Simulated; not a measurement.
# AgB2: densities and their differences, part 2 of 2

Aim: see in AgB2 how the density differs from that of free atoms, which states sit where, how the density follows a moved atom, how the functional moves the density, how compression changes the bonding charge and where an added electron goes. The geometry is as listed and is not relaxed.

DFT PBE, scalar-relativistic, plane waves, PAW.

**7. The cell at 94 % of its volume**

Fractional coordinates and the k mesh are kept.

input.yaml reads:

```yaml
crystal:
  lattice:
    - [2.9387583261, 0.0, 0.0]
    - [-1.4693791631, 2.5450393661, 0.0]
    - [0.0, 0.0, 3.1738589922]
  atoms:
    - { symbol: Ag, position: [0.0, 0.0, 0.0] }
    - { symbol: B, position: [0.3333333333, 0.6666666667, 0.5] }
    - { symbol: B, position: [0.6666666667, 0.3333333333, 0.5] }
basis:
  ecutwfc: 500
  fft_grid_basis: typed
kpoints:
  mp_grid: { grid: [15, 15, 10] }
hamiltonian:
  xc: pbe
scf:
  occupations: { method: gaussian, width: 0.05 }
output:
  forces: true
  stress: true
  eigenvalues: true
  bader: true
  write_density: true
  volumetric_format: npy
  elf: true
```

Command:

```sh
$ dft run input.yaml --threads 1 --pin off --max-ram 2560MiB --backend cpu --events-out ev --progress --plain --runs-dir out
```

Standard output, shortened:

```text
Warning: RAYON_NUM_THREADS=1 ignored (pool sized by the plan → 1); use --threads N
[...]
Pseudopotentials: kind: paw
Pseudopotential: Ag, paw, valence charge 19, recommended cutoff 420 eV (normal), Ag.paw
Pseudopotential: B, paw, valence charge 3, recommended cutoff 420 eV (normal), B.paw
Functional definition: PBE
[...]
Crystal: 3 atoms, lattice volume = 23.738 Å³
Basis set: ecut = 500 eV, 575 PW (Γ), exchange–correlation on 48×48×48 points (8 copies of the dense FFT grid, shifted against one another)
Bands: 17, of which v1, the nominal top of the filled ones, is band 13 counted from 1 (12 counted from 0)
Symmetry: 24 space group operations
Space group: P6/mmm (ITA 191), of the structure as read, at distance tolerance 2.9e-5 Å
k-points: 162 of 2250
[...]
SCF iter   1: F=—  HF=-7898.877318 eV  |F-HF|=—  |Δ(HF+E_count)|=         —  Δρ=2.91e-3  dr2=1.74e-3  ethr=1.77e-3  ⟨swp⟩=4.4  Hψ=11783  notcnv=0
[...]
Free energy (F): -7898.877296 eV
[...]
E sigma→0 (E₀):  -7898.876137 eV
Entropy (-TS):   -0.002318 eV (-0.773 meV/atom)
Fermi energy:    20.040490 eV
[...]
--- Forces (eV/Å), atoms counted from 1 ---
  atom   1  Ag     0.00000000    -0.00000000     0.00000000
  atom   2  B     -0.00000000     0.00000000    -0.00000000
  atom   3  B      0.00000000    -0.00000000     0.00000000
[...]
--- Stress (GPa, compression-positive) ---
       68.838627       0.000000       0.000000
        0.000000      68.838627       0.000000
        0.000000       0.000000     103.092736
  P = ⅓ Tr σ = 80.2567 GPa (802.567 kbar)
--- Band table (eV; the first three rows and the last of 162) ---
  k-point 0: bands = ["-73.3248", "-36.8132", "-36.8132", "-36.7809", "5.0126", "12.3819", "12.9872", "12.9872", "14.7222", "14.7222", "16.5093", "21.1542", "21.1542", "25.7201", "25.7201", "26.2062", "27.5154"]
[...]
--- Bader charges: 3 sites ---
  site symbol  charge [e]  shift [e]
     0     Ag      0.3994     0.0042
     1      B     -0.1997     0.0021
     2      B     -0.1997     0.0021
  estimated error of the sums over rays = 4.9e-4 e
```

It took 28 s on 1 thread of Arm Neoverse V1, shared host; peak memory 0.35 GiB.

Deformation density at this volume.

Deformation density in a lattice plane of the grid's cell (edges 2.94 and 2.94 Å, at 0.500 of the third edge), which holds B.

Ten even steps from ' ' (-86.43 × 10⁻³ e/Å³) to '@' (320.56 × 10⁻³ e/Å³):
```
      ....::--==++##%%@@@@%%##++==::::....      
    ....::::--++**%%@@@@@@##**==--::......      
......::::--==++**##%%%%##**==--::::............
..::::::--====++++********++==--::::::..........
::------====++==--::--==++====------::::......::
--==++++++++--..    ::==**++++====----::::::::--
++**######++::    ..==**####****++==--------====
##%%%%%%##++::..::==**%%@@%%####**++========++**
@@@@@@@@##++--==++##%%@@@@@@%%##**++==++++**##%%
@@@@@@%%##++++++##%%@@@@@@@@@@%%##++++++##%%@@@@
@@%%##**++++==++**##%%@@@@@@%%##++==--++##@@@@@@
##**++========++**####%%@@%%**==::..::++##%%%%%%
++====--------==++****####**==..    ::++######**
----::::::::----====++++**==::    ..--++++++++==
::::......::::------====++==--::--==++====------
............::::::--==++********++++====--::::::
..............::::--==**##%%%%##**++==--::::....
        ......::--==**##@@@@@@%%**++--::::....  
        ....::::==++##%%@@@@%%##++==--::....    
        ....::--++**%%@@@@@@%%**++--::....      
```
Columns run along the first of these edges and rows up along the second, over one cell in 24 and 20 even steps from the bottom left corner. Atoms in the plane (fractional): B at (0.33, 0.67), B at (0.67, 0.33).

Where does charge go when the atoms form this crystal?

- B–B (1.70 Å): Δρ is +0.32 e/Å³ at the midpoint, with a peak of 0.32 e/Å³ 0.7 Å from B: a build-up of bond charge, the mark of a shared pair.
- Ag–B (2.32 Å): Δρ is −0.02 e/Å³ at the midpoint, so little bond charge builds up halfway.
- Outside the cores the largest gain is 0.32 e/Å³, 0.8 Å from a B nucleus, and the largest loss 0.09 e/Å³, at the edge of the Ag core regions.
- In all about 0.23 e an atom is rearranged against the free atoms.
- Bader charges: Ag +0.40 and B −0.20 e.

**8. Adding 0.1 electron a cell**

A uniform background keeps the cell neutral, and the atoms stay fixed.

input.yaml reads:

```yaml
crystal:
  lattice:
    - [3.0, 0.0, 0.0]
    - [-1.5, 2.5980762114, 0.0]
    - [0.0, 0.0, 3.24]
  atoms:
    - { symbol: Ag, position: [0.0, 0.0, 0.0] }
    - { symbol: B, position: [0.3333333333, 0.6666666667, 0.5] }
    - { symbol: B, position: [0.6666666667, 0.3333333333, 0.5] }
total_charge: -0.1
basis:
  ecutwfc: 500
  fft_grid_basis: typed
kpoints:
  mp_grid: { grid: [15, 15, 10] }
hamiltonian:
  xc: pbe
scf:
  occupations: { method: gaussian, width: 0.05 }
output:
  forces: true
  stress: true
  eigenvalues: true
  bader: true
  write_density: true
  volumetric_format: npy
```

Command:

```sh
$ dft run input.yaml --threads 1 --pin off --max-ram 2560MiB --backend cpu --events-out ev --progress --plain --runs-dir out
```

Standard output, shortened:

```text
Warning: RAYON_NUM_THREADS=1 ignored (pool sized by the plan → 1); use --threads N
[...]
[... 4 set-up lines as earlier in the session ...]
[...]
Crystal: 3 atoms, lattice volume = 25.253 Å³
Basis set: ecut = 500 eV, 647 PW (Γ), exchange–correlation on 48×48×48 points (8 copies of the dense FFT grid, shifted against one another)
Bands: 17, of which v1, the nominal top of the filled ones, is band 13 counted from 1 (12 counted from 0)
[... 2 set-up lines as earlier in the session ...]
k-points: 162 of 2250
[...]
SCF iter   1: F=—  HF=-7897.706528 eV  |F-HF|=—  |Δ(HF+E_count)|=         —  Δρ=2.87e-2  dr2=2.36e-1  ethr=1.77e-3  ⟨swp⟩=4.3  Hψ=11692  notcnv=0
[...]
Free energy (F): -7897.645330 eV
[...]
E sigma→0 (E₀):  -7897.644241 eV
Entropy (-TS):   -0.002179 eV (-0.726 meV/atom)
Fermi energy:    18.648164 eV
[...]
--- Forces (eV/Å), atoms counted from 1 ---
  atom   1  Ag     0.00000000    -0.00000000     0.00000000
  atom   2  B      0.00000000    -0.00000000     0.00000000
  atom   3  B     -0.00000000     0.00000000     0.00000000
[...]
--- Stress (GPa, compression-positive) ---
       40.278798      -0.000000       0.000000
       -0.000000      40.278798       0.000000
        0.000000       0.000000      76.207213
  P = ⅓ Tr σ = 52.2549 GPa (522.549 kbar)
--- Band table (eV; the first three rows and the last of 162) ---
  k-point 0: bands = ["-74.5157", "-38.0121", "-38.0121", "-37.9582", "4.1543", "11.3847", "11.9181", "11.9181", "13.4923", "13.4923", "15.3131", "19.6609", "19.6609", "24.1739", "24.1739", "24.2448", "25.7110"]
[...]
--- Bader charges: 3 sites ---
  site symbol  charge [e]  shift [e]
     0     Ag      0.3653     0.0023
     1      B     -0.2327     0.0012
     2      B     -0.2326     0.0012
  estimated error of the sums over rays = 4.7e-4 e
```

Wall time 25 s (1 thread of Arm Neoverse V1, shared host); peak memory 0.35 GiB.

Change of density for each electron added.

Density after less before, for each carrier, in a lattice plane of the grid's cell (edges 3.00 and 3.00 Å, at 0.500 of the third edge), which holds B.

Ten even steps from ' ' (8.93 × 10⁻³ per Å³) to '@' (126.09 × 10⁻³ per Å³):
```
          ..::--++##%%@@@@%%**++--::..          
        ..::--++**%%@@@@@@##**==::....          
    ....::--==**##%%@@@@%%**++--::....          
  ....::--==++**##########**==--::......        
..::----++++**++++==++++**++++----::............
----==******++--::::==**##**++==----::::....::::
==++**%%%%##==::::--++##%%##**++==------------==
**##%%@@%%##==--==**%%@@@@%%##**++++========++**
%%@@@@@@%%##++++**%%@@@@@@%%%%####**++++**####%%
@@@@@@@@%%##**##%%@@@@@@@@@@@@@@%%##**##%%@@@@@@
%%%%####**++++**####%%%%@@@@@@%%**++++##%%@@@@@@
****++========++++**##%%@@@@%%**==--==##%%@@%%##
====------------==++**##%%##++--::::==##%%%%**++
--::::....::::----==++**##**==::::--++******==--
..............::----++++**++++==++++**++++----::
          ......::--==**##########**++==--::....
            ....::--++**%%@@@@%%##**==--::....  
            ....::==**##@@@@@@%%**++--::..      
            ..::--++**%%@@@@%%##++--::..        
          ....::==++##%%@@%%##++==::....        
```
Columns run along the first of these edges and rows up along the second, over one cell in 24 and 20 even steps from the bottom left corner. Atoms in the plane (fractional): B at (0.33, 0.67), B at (0.67, 0.33).

Where does the doped charge go?

In space (atomic cells sized by Bader volumes, not orbital character) the change of density that the added electron brings, screening included, divides as B about 60 % and Ag about 40 %; this need not match the band edge's orbital character.
Outside the cores it is densest at the edge of the B core regions.
There is almost no counter-flow of charge.

**9. Outcome**

This closing draws on all 2 parts.

```
                         quantity                                                  value
                  gap on the mesh                                           none (metal)
                         pressure                                               53.9 GPa
                    Bader charges                                    Ag +0.40, B -0.20 e
    the states at the Fermi level                           B 2p (70 %) and Ag 4d (20 %)
stiffness against the shift of B2                                              8.9 eV/Å²
                      with r2SCAN          gap none (metal), 53.1 GPa, 29 s against 26 s
                   at 94 % volume  80.3 GPa, gap none (metal), Bader Ag +0.40, B -0.20 e
```

B–B (1.73 Å): Δρ is +0.29 e/Å³ at the midpoint, with a peak of 0.29 e/Å³ 0.7 Å from B: a build-up of bond charge, the mark of a shared pair. Ag–B (2.37 Å): Δρ is −0.01 e/Å³ at the midpoint, so little bond charge builds up halfway. r2SCAN has more density 0.9 Å from a B nucleus (up to 0.02 e/Å³) and less 1.6 Å from a Ag nucleus (by 0.01 e/Å³). B–B goes from 1.73 to 1.70 Å with the volume, and the deformation density at its midpoint from +0.29 to +0.32 e/Å³. In space (atomic cells sized by Bader volumes, not orbital character) the change of density that the added electron brings, screening included, divides as B about 60 % and Ag about 40 %; this need not match the band edge's orbital character.
